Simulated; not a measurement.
Fe3Ge under changes of volume

One of the cells (11.889 Å³/atom); the others are scaled copies at fixed shape and fractional positions:

```
CELL_PARAMETERS angstrom
0.00000 2.87559 2.87559
2.87559 0.00000 2.87559
2.87559 2.87559 0.00000
ATOMIC_POSITIONS crystal
Ge 0.00000 0.00000 0.00000
Fe 0.75000 0.75000 0.75000
Fe 0.25000 0.25000 0.25000
Fe 0.50000 0.50000 0.50000
```

The cell comes from a database or a generator and needn't be the stable form of this composition.

```yaml
Program: an electronic-structure code
Functional: PBEsol
Potentials_or_basis: all-electron LAPW, scalar-relativistic
Cutoff: 305 eV (chosen from the basis error)
Basis_error_allowed: 0.001 eV/atom
k_mesh: 8 × 8 × 8
Occupations: fermi-dirac, width 0.05 eV
Spin: collinear spin, ferromagnetic start
Starting_moments: "[0.0, 3.0, 3.0, 3.0] μB"
```

```tsv
volume (Å³/atom)	energy over the lowest point (meV/atom)	pressure (GPa)	moment (μB per cell)
11.176	0.00	-0.5	5.05
11.414	4.44	-5.0	5.12
11.651	15.34	-8.6	5.28
11.889	30.31	-10.9	5.66
12.127	47.79	-13.3	5.94
12.365	69.08	-15.6	6.13
12.602	?	?	?
```

Question: What does the run at 12.602 Å³/atom give?

Answer: Energy over the lowest point 93.75 meV/atom; pressure -17.7 GPa; moment 6.30 μB per cell.

Worked out: A Birch-Murnaghan fit of order 3 (a polynomial in V^(-2/3)) to the other rows has its minimum at 11.12 Å³/atom, just outside them, with B0 = V·E''(V) = 231 GPa (rough, since the energies scatter). It gives 91.32 meV/atom at 12.602 Å³/atom, against the run's 93.75, and -dE/dV = -15.6 GPa, against -17.7. A parabola through the other rows of the moment, of slope 1.55 μB per Å³/atom there, extrapolates to 6.53 μB, against the run's 6.30.

Energies are extrapolated to zero smearing.

Cost: 7 timed runs behind this (PBEsol single point; inputs of 4 atoms) took 18 to 21 s of wall time each (median 20 s), on 4 threads of Arm Neoverse V1. Launch command: `dft run input.yaml --threads 4 --pin off --max-ram 12288MiB --backend cpu --events-out ev --progress --plain --runs-dir out`. The hosts were shared, and the program was a development build.
